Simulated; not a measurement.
# Ti2C: convergence and cost, part 2 of 2

Aim, for Ti2C: test the SCF method.

DFT r2SCAN, scalar-relativistic, plane waves, PAW.

**5. SCF method: direct-min**

The input, input.yaml:

```yaml
crystal:
  lattice:
    - [1.540698181, 0.8895225095, 4.8137698526]
    - [-1.540698181, 0.8895225095, 4.8137698526]
    - [0.0, -1.779045019, 4.8137698526]
  atoms:
    - { symbol: Ti, position: [0.24549783, 0.24549783, 0.24549783] }
    - { symbol: Ti, position: [0.75450217, 0.75450217, 0.75450217] }
    - { symbol: C, position: [0.5, 0.5, 0.5] }
basis:
  ecutwfc: 500
kpoints:
  mp_grid: { grid: [18, 18, 18] }
hamiltonian:
  xc: r2scan
scf:
  occupations: { method: gaussian, width: 0.1 }
  algorithm: direct_min
output:
  forces: true
  stress: true
  eigenvalues: true
```

Run with:

```console
$ dft run input.yaml --threads 1 --pin off --max-ram 2560MiB --backend cpu --events-out ev --progress --plain --runs-dir out
```

The program printed:

```text
Warning: RAYON_NUM_THREADS=1 ignored (pool sized by the plan → 1); use --threads N
basis.fft_grid_basis auto: the FFT boxes are laid along the combinations [[1, 0, -1], [0, 1, -1], [0, 0, 1]] of the cell's own vectors, 3.081, 3.081 and 5.132 Å long. The dense box has 24×24×40 points. Along the cell's own vectors, as sized, it would have 40×40×40, 2.78 times as many. Of the 12 symmetry operations that the crystal satisfies within crystal.symmetry.tolerance (time reversal apart; of a slab, those that keep its plane) the dense box along the cell's own vectors carries 12, and the one as laid loses 8 of those. basis.fft_grid_basis: typed keeps the cell's own vectors: state it where this run's energies or levels are differenced outside the engine with another run's, or held beside a run that keeps those vectors.
Engine: dft, x86_64-unknown-linux-gnu
Pseudopotentials: kind: paw
Pseudopotential: Ti, paw, valence charge 12, recommended cutoff 500 eV (meta_gga), Ti.paw
Pseudopotential: C, paw, valence charge 4, recommended cutoff 500 eV (meta_gga), C.paw
Functional definition: r2SCAN
  parameter k0 = 0.174
  parameter k1 = 0.065
  parameter a1 = 4.9479
  exchange = r2scan_x(k0 = k0, k1 = k1, a1 = a1)
  correlation = r2scan_c
Crystal: 3 atoms, lattice volume = 39.583 Å³
Basis set: ecut = 500 eV, 1013 PW (Γ), FFT grids on a1−a3, a2−a3, a3, exchange–correlation on 96×96×160 points (64 copies of the dense FFT grid, shifted against one another)
Bands: 18, of which v1, the nominal top of the filled ones, is band 14 counted from 1 (13 counted from 0)
Symmetry: 12 space group operations
Space group: R-3m (ITA 166), of the structure as read, at distance tolerance 3.4e-5 Å
k-points: 580 of 5832
Non-local potential: Ti, projectors of the file, l = 0: 3, l = 1: 2, l = 2: 3, l = 3: 1
Non-local potential: C, projectors of the file, l = 0: 2, l = 1: 2, l = 2: 1
PAW form: soft (Blöchl's): semilocal exchange-correlation on the pseudo side does not see the compensation charge
PAW frozen core: Ti, regenerated for the run's functional (the file was generated under x = pbe(κ = 0.804, μ = 0.2195149727645171), c = pbe(β = 0.06672455060314922))
PAW frozen core: C, regenerated for the run's functional (the file was generated under x = pbe(κ = 0.804, μ = 0.2195149727645171), c = pbe(β = 0.06672455060314922))
PAW one-centre angular grid: Ti, 590 points (default); XC on 160 Gauss nodes
PAW one-centre angular grid: C, 302 points (default); XC on 239 of its mesh's 2573 points in the sphere
Initial density: superposition of atomic densities (neutral atoms: chi_scale 0, normalization atom), corrected by the library's trained network
Initial wavefunctions: pseudopotential atomic-orbital guess
Functional: x = r2scan, c = r2scan; τ floored in thin density (d = 2e-4 eV/Å³)
SCF iter   1: F=—  HF=-5262.599549 eV  |F-HF|=—  |Δ(HF+E_count)|=         —  Δρ=1.73e-2  dr2=1.40e-1  dr2_τ=1.71e-1  ethr=1.77e-3  ⟨swp⟩=5.0  Hψ=43924  notcnv=0
preconditioner: auto → Kerker (q_TF=auto, 2.575 Å⁻¹)  [metal: Δε(μ)=0.004 eV  Ē_g=5.952 eV  σ=0.100 eV  W_gap=0.02  n_scr=14 (ndim 8)  ℏωp=20.4 eV  f_vac=0.000  D(μ)=1.88/eV (n_scr^D=22)]
SCF iter   2: F=—  HF=-5262.742203 eV  |F-HF|=—  |Δ(HF+E_count)|=   1.43e-1  Δρ=2.98e-2  dr2=4.18e-1  dr2_τ=2.33e-2  ethr=5.01e-4  ⟨swp⟩=5.2  Hψ=39645  notcnv=0  defer=23
iter 3 solved again at ethr=1.43e-5 eV; its pass at ethr=5.01e-4 eV (dr2=4.00e-3 eV) is discarded
SCF iter   3: F=—  HF=-5262.644396 eV  |F-HF|=—  |Δ(HF+E_count)|=   9.78e-2  Δρ=2.84e-3  dr2=6.28e-3  dr2_τ=1.59e-4  ethr=1.43e-5  ⟨swp⟩=4.8  Hψ=50857  notcnv=0  defer=58
eigensolver tolerance schedule calibrated: the retry pair's looser diagonalisation under-reported the residual by θ = 0.36 (0.23/decade); ethr = c·dr2/N_el runs at the constant in force after the calibration composes with the one it found (an armed cap, an earlier calibration), c = 1.8e-2
SCF iter   4: F=—  HF=-5262.642593 eV  |F-HF|=—  |Δ(HF+E_count)|=   1.80e-3  Δρ=2.35e-4  dr2=6.69e-5  dr2_τ=9.05e-7  ethr=4.07e-6  ⟨swp⟩=3.1  Hψ=24272  notcnv=0
SCF iter   5: F=—  HF=-5262.642582 eV  |F-HF|=—  |Δ(HF+E_count)|=   1.17e-5  Δρ=4.52e-5  dr2=1.05e-6  dr2_τ=3.52e-8  ethr=4.34e-8  ⟨swp⟩=4.5  Hψ=29293  notcnv=0  defer=1
SCF iter   6: F=—  HF=-5262.642582 eV  |F-HF|=—  |Δ(HF+E_count)|=   1.51e-7  Δρ=1.26e-5  dr2=9.55e-8  dr2_τ=4.34e-9  ethr=6.81e-10  ⟨swp⟩=5.1  Hψ=31489  notcnv=0
SCF iter   7: F=-5262.642582 eV  HF=-5262.642582 eV  |F-HF|=3.56e-9  |Δ(HF+E_count)|=   2.16e-8  Δρ=3.07e-6  dr2=3.67e-9  dr2_τ=2.63e-10  ethr=6.19e-11  ⟨swp⟩=4.5  Hψ=28675  notcnv=0
SCF 1 converged in 7 iterations: F = -5262.642582 eV  dr2 = 3.67e-9
  Residual-converged pass: ⟨swp⟩=2.9  Hψ=19960  notcnv=0  max |occ|·‖R‖ = 6.6e-6 eV (tolerance 6.7e-6 eV)  dr2=4.09e-9  dr2_τ=2.83e-10  dr2_onsite=6.64e-10  max |Δocc| = 2.9e-9
SCF converged after 7 iterations
Stability not checked: this state was not tested for a lower state beside it, because a direct minimisation reached the state, and no test of it is asked (direct_minimisation; see scf.lower_state_search)
Free energy (F): -5262.642582 eV
Harris-Foulkes:  -5262.642582 eV  (|F-HF|=3.56e-9)
Internal energy: -5262.632711 eV  (E = F + TS)
E sigma→0 (E₀):  -5262.637646 eV
Entropy (-TS):   -0.009870 eV (-3.290 meV/atom)
Fermi energy:    13.400296 eV
--- Per-component energies (eV) ---
  E_band       = -322.764066
  E_kinetic    = 635.400927
  E_local      = -1762.391871  (includes V_loc(G=0)·N_el)
  E_nonlocal   = 38.266408
  E_hartree    = 721.142816
  E_xc         = -235.027078
  E_vxc        = -333.433542  (∫ρ·V_xc dr)
  E_paw        = -2212.851808  (= ΣΔE_a)
  E_vpaw       = -364.598783  (= ΣTr[D̂ρ^β])
  E_aug_tail   = 0.000174  (compensation charges beyond the density's cutoff)
  E_vtau       = 21.709417  (kinetic-family band-sum trace: ∫τ·v_τ [+ j·A + Jᵃ·Aᵃ] dr)
  E_ewald      = -2446.640590
  E_core_change = -0.531688  (= ΣΔE_core)
  E_smearing   = -0.009870  (= −TS)
  E_closure    = 0.000000  (closes the sum)
  Σ components = -5262.642582   (vs F -5262.642582, Δ=0.00e0)
--- Forces (eV/Å), atoms counted from 1 ---
  atom   1  Ti    -0.00000000    -0.00000000    -0.08364139
  atom   2  Ti    -0.00000000     0.00000000     0.08364139
  atom   3  C     -0.00000000     0.00000000     0.00000000
  max |Σ_I F_I| component: 7.40e-17 eV/Å
--- Stress (GPa, compression-positive) ---
       -0.594364      -0.000000       0.000000
        0.000000      -0.594364      -0.000000
        0.000000      -0.000000      -0.312319
  P = ⅓ Tr σ = -0.5003 GPa (-5.003 kbar)
--- Band table (eV; the first three rows and the last of 580) ---
  k-point 0: bands = ["-45.8173", "-45.7135", "-21.3410", "-20.8155", "-20.8155", "-20.7596", "-20.7395", "-20.7395", "1.1030", "8.2354", "10.6128", "10.6128", "10.9698", "13.9477", "13.9477", "14.5169", "15.3906", "15.3906"]
  k-point 1: bands = ["-45.8152", "-45.7130", "-21.3355", "-20.8265", "-20.8180", "-20.7614", "-20.7502", "-20.7418", "1.1476", "8.2931", "10.3322", "10.6235", "11.2108", "13.8914", "13.9812", "14.5371", "15.2626", "15.3983"]
  k-point 2: bands = ["-45.8090", "-45.7113", "-21.3192", "-20.8576", "-20.8252", "-20.7812", "-20.7677", "-20.7485", "1.2760", "8.4605", "9.9352", "10.6514", "11.4802", "13.7284", "14.0791", "14.5990", "14.9569", "15.4331"]
  k-point 579: bands = ["-45.7884", "-45.7428", "-21.1603", "-20.9504", "-20.7915", "-20.7915", "-20.7638", "-20.7638", "1.3659", "7.3099", "10.7667", "10.7667", "12.3570", "13.5808", "14.3264", "14.3264", "15.2090", "15.2090"]
```

Wall time 2.2 min (1 thread of Oxide Virtual Turin-like (Zen 5), shared host); peak memory 1.4 GiB.

This run gives -1754.2125 eV/atom at zero smearing, pressure -0.50 GPa, largest force 0.084 eV/Å and no gap on the mesh.

**6. SCF method: davidson**

input.yaml, as its differences from that of step 5:

```diff
@@ -17,3 +17,3 @@
   occupations: { method: gaussian, width: 0.1 }
-  algorithm: direct_min
+  eigensolver: { kind: davidson }
 output:
```

Run with:

```console
$ dft run input.yaml --threads 1 --pin off --max-ram 2560MiB --backend cpu --events-out ev --progress --plain --runs-dir out
```

The program printed:

```text
Warning: RAYON_NUM_THREADS=1 ignored (pool sized by the plan → 1); use --threads N
basis.fft_grid_basis auto: the FFT boxes are laid along the combinations [[1, 0, -1], [0, 1, -1], [0, 0, 1]] of the cell's own vectors, 3.081, 3.081 and 5.132 Å long. The dense box has 24×24×40 points. Along the cell's own vectors, as sized, it would have 40×40×40, 2.78 times as many. Of the 12 symmetry operations that the crystal satisfies within crystal.symmetry.tolerance (time reversal apart; of a slab, those that keep its plane) the dense box along the cell's own vectors carries 12, and the one as laid loses 8 of those. basis.fft_grid_basis: typed keeps the cell's own vectors: state it where this run's energies or levels are differenced outside the engine with another run's, or held beside a run that keeps those vectors.
[... 10 set-up lines as earlier in the session ...]
Crystal: 3 atoms, lattice volume = 39.583 Å³
Basis set: ecut = 500 eV, 1013 PW (Γ), FFT grids on a1−a3, a2−a3, a3, exchange–correlation on 96×96×160 points (64 copies of the dense FFT grid, shifted against one another)
Bands: 18, of which v1, the nominal top of the filled ones, is band 14 counted from 1 (13 counted from 0)
[... 2 set-up lines as earlier in the session ...]
k-points: 580 of 5832
[... 10 set-up lines as earlier in the session ...]
SCF iter   1: F=—  HF=-5262.599549 eV  |F-HF|=—  |Δ(HF+E_count)|=         —  Δρ=1.73e-2  dr2=1.40e-1  dr2_τ=1.71e-1  ethr=1.77e-3  ⟨swp⟩=5.0  Hψ=43924  notcnv=0
preconditioner: auto → Kerker (q_TF=auto, 2.575 Å⁻¹)  [metal: Δε(μ)=0.004 eV  Ē_g=5.952 eV  σ=0.100 eV  W_gap=0.02  n_scr=14 (ndim 8)  ℏωp=20.4 eV  f_vac=0.000  D(μ)=1.88/eV (n_scr^D=22)]
SCF iter   2: F=—  HF=-5262.640439 eV  |F-HF|=—  |Δ(HF+E_count)|=   4.09e-2  Δρ=5.83e-3  dr2=1.44e-2  dr2_τ=1.78e-3  ethr=5.01e-4  ⟨swp⟩=4.1  Hψ=27896  notcnv=0  defer=10
SCF iter   3: F=—  HF=-5262.641947 eV  |F-HF|=—  |Δ(HF+E_count)|=   1.51e-3  Δρ=2.89e-3  dr2=2.39e-3  dr2_τ=2.16e-4  ethr=5.16e-5  ⟨swp⟩=4.6  Hψ=25465  notcnv=0  defer=42
SCF iter   4: F=—  HF=-5262.642597 eV  |F-HF|=—  |Δ(HF+E_count)|=   6.50e-4  Δρ=9.52e-4  dr2=6.59e-4  dr2_τ=4.02e-5  ethr=8.53e-6  ⟨swp⟩=3.9  Hψ=24883  notcnv=0  defer=3
SCF iter   5: F=—  HF=-5262.642587 eV  |F-HF|=—  |Δ(HF+E_count)|=   1.03e-5  Δρ=5.00e-4  dr2=1.65e-4  dr2_τ=5.58e-6  ethr=2.36e-6  ⟨swp⟩=3.1  Hψ=20188  notcnv=0  defer=4
SCF iter   6: F=—  HF=-5262.642587 eV  |F-HF|=—  |Δ(HF+E_count)|=   8.18e-9  Δρ=2.48e-4  dr2=3.33e-5  dr2_τ=2.61e-6  ethr=5.88e-7  ⟨swp⟩=4.4  Hψ=24988  notcnv=0
SCF iter   7: F=—  HF=-5262.642582 eV  |F-HF|=—  |Δ(HF+E_count)|=   4.43e-6  Δρ=1.17e-4  dr2=7.80e-6  dr2_τ=1.25e-7  ethr=1.19e-7  ⟨swp⟩=3.0  Hψ=20724  notcnv=0
iter 8 solved again at ethr=1.77e-10 eV; its pass at ethr=2.78e-8 eV (dr2=4.97e-8 eV) is discarded
SCF iter   8: F=-5262.642582 eV  HF=-5262.642582 eV  |F-HF|=1.31e-8  |Δ(HF+E_count)|=   6.57e-7  Δρ=1.27e-5  dr2=5.32e-8  dr2_τ=1.43e-8  ethr=1.77e-10  ⟨swp⟩=5.1  Hψ=57518  notcnv=0
SCF 1 converged in 8 iterations: F = -5262.642582 eV  dr2 = 5.32e-8
  Residual-converged pass: ⟨swp⟩=2.9  Hψ=20057  notcnv=0  max |occ|·‖R‖ = 6.7e-6 eV (tolerance 6.7e-6 eV)  dr2=5.50e-8  dr2_τ=1.46e-8  dr2_onsite=7.30e-9  max |Δocc| = 1.2e-8
SCF converged after 8 iterations
Free energy (F): -5262.642582 eV
Harris-Foulkes:  -5262.642582 eV  (|F-HF|=1.31e-8)
Internal energy: -5262.632711 eV  (E = F + TS)
E sigma→0 (E₀):  -5262.637646 eV
Entropy (-TS):   -0.009871 eV (-3.290 meV/atom)
Fermi energy:    13.400342 eV
--- Per-component energies (eV) ---
  E_band       = -322.762307
  E_kinetic    = 635.400948
  E_local      = -1762.386955  (includes V_loc(G=0)·N_el)
  E_nonlocal   = 38.265265
  E_hartree    = 721.138447
  E_xc         = -235.027590
  E_vxc        = -333.434207  (∫ρ·V_xc dr)
  E_paw        = -2212.850721  (= ΣΔE_a)
  E_vpaw       = -364.597064  (= ΣTr[D̂ρ^β])
  E_aug_tail   = 0.000174  (compensation charges beyond the density's cutoff)
  E_vtau       = 21.709414  (kinetic-family band-sum trace: ∫τ·v_τ [+ j·A + Jᵃ·Aᵃ] dr)
  E_ewald      = -2446.640590
  E_core_change = -0.531688  (= ΣΔE_core)
  E_smearing   = -0.009871  (= −TS)
  E_closure    = 0.000000  (closes the sum)
  Σ components = -5262.642582   (vs F -5262.642582, Δ=0.00e0)
--- Forces (eV/Å), atoms counted from 1 ---
  atom   1  Ti     0.00000000    -0.00000000    -0.08394755
  atom   2  Ti    -0.00000000     0.00000000     0.08394755
  atom   3  C     -0.00000000     0.00000000     0.00000000
  max |Σ_I F_I| component: 3.70e-17 eV/Å
--- Stress (GPa, compression-positive) ---
       -0.595064      -0.000000       0.000000
        0.000000      -0.595064      -0.000000
       -0.000000      -0.000000      -0.312989
  P = ⅓ Tr σ = -0.5010 GPa (-5.010 kbar)
--- Band table (eV; the first three rows and the last of 580) ---
  k-point 0: bands = ["-45.8171", "-45.7134", "-21.3409", "-20.8153", "-20.8153", "-20.7595", "-20.7393", "-20.7393", "1.1030", "8.2353", "10.6127", "10.6127", "10.9698", "13.9478", "13.9478", "14.5170", "15.3906", "15.3906"]
  k-point 1: bands = ["-45.8150", "-45.7128", "-21.3354", "-20.8264", "-20.8179", "-20.7614", "-20.7501", "-20.7416", "1.1475", "8.2930", "10.3321", "10.6234", "11.2108", "13.8915", "13.9813", "14.5372", "15.2627", "15.3984"]
  k-point 2: bands = ["-45.8088", "-45.7112", "-21.3192", "-20.8574", "-20.8250", "-20.7810", "-20.7676", "-20.7483", "1.2759", "8.4605", "9.9352", "10.6514", "11.4802", "13.7285", "14.0792", "14.5991", "14.9570", "15.4332"]
  k-point 579: bands = ["-45.7883", "-45.7426", "-21.1603", "-20.9504", "-20.7913", "-20.7913", "-20.7637", "-20.7637", "1.3658", "7.3099", "10.7667", "10.7667", "12.3570", "13.5809", "14.3265", "14.3265", "15.2091", "15.2091"]
```

It took 60 s on 1 thread of Oxide Virtual Turin-like (Zen 5), shared host; peak memory 0.7 GiB.

Result: -1754.2125 eV/atom at zero smearing, pressure -0.50 GPa, largest force 0.084 eV/Å and no gap on the mesh.

**7. What the SCF method changes**

Broyden and MSR1 are mixers and start from plain atomic densities here; direct minimisation and the Davidson eigensolver start from the program's default start, so the two pairs are not like for like.

| SCF method | converged | SCF cycles | energy above the lowest (meV/atom) | CPU time |
| --- | --- | --- | --- | --- |
| broyden | yes | 11 | 0.00 | 61 s |
| msr1 | yes | 9 | 0.00 | 31 s |
| direct-min | yes | 7 | 0.00 | 2.3 min |
| davidson | yes | 8 | 0.00 | 61 s |

The times were taken beside other jobs on the same host; read them as orders of magnitude.

Residual dr2 (eV) at cycles 1, 3, 5 and 9:

| SCF method | 1 | 3 | 5 | 9 |
| --- | --- | --- | --- | --- |
| broyden | 1.6e+01 | 3.6e-01 | 3.5e-03 | 1.0e-06 |
| msr1 | 1.6e+01 | 2.8e-01 | 1.9e-03 | 3.0e-08 |
| direct-min | 1.4e-01 | 6.3e-03 | 1.0e-06 | done |
| davidson | 1.4e-01 | 2.4e-03 | 1.6e-04 | done |

**8. Results**

The summary covers parts 1 to 2.

| quantity | value |
| --- | --- |
| fewest cycles, SCF method | 7 with direct-min |

**Reading.** Cycles by SCF method: 7 for direct-min, up to 11 for broyden. Cycles differ in cost: the least time, 31 s, goes to msr1, and the two pairs had different starts. The converged energies agree, as they must where the state is the same.
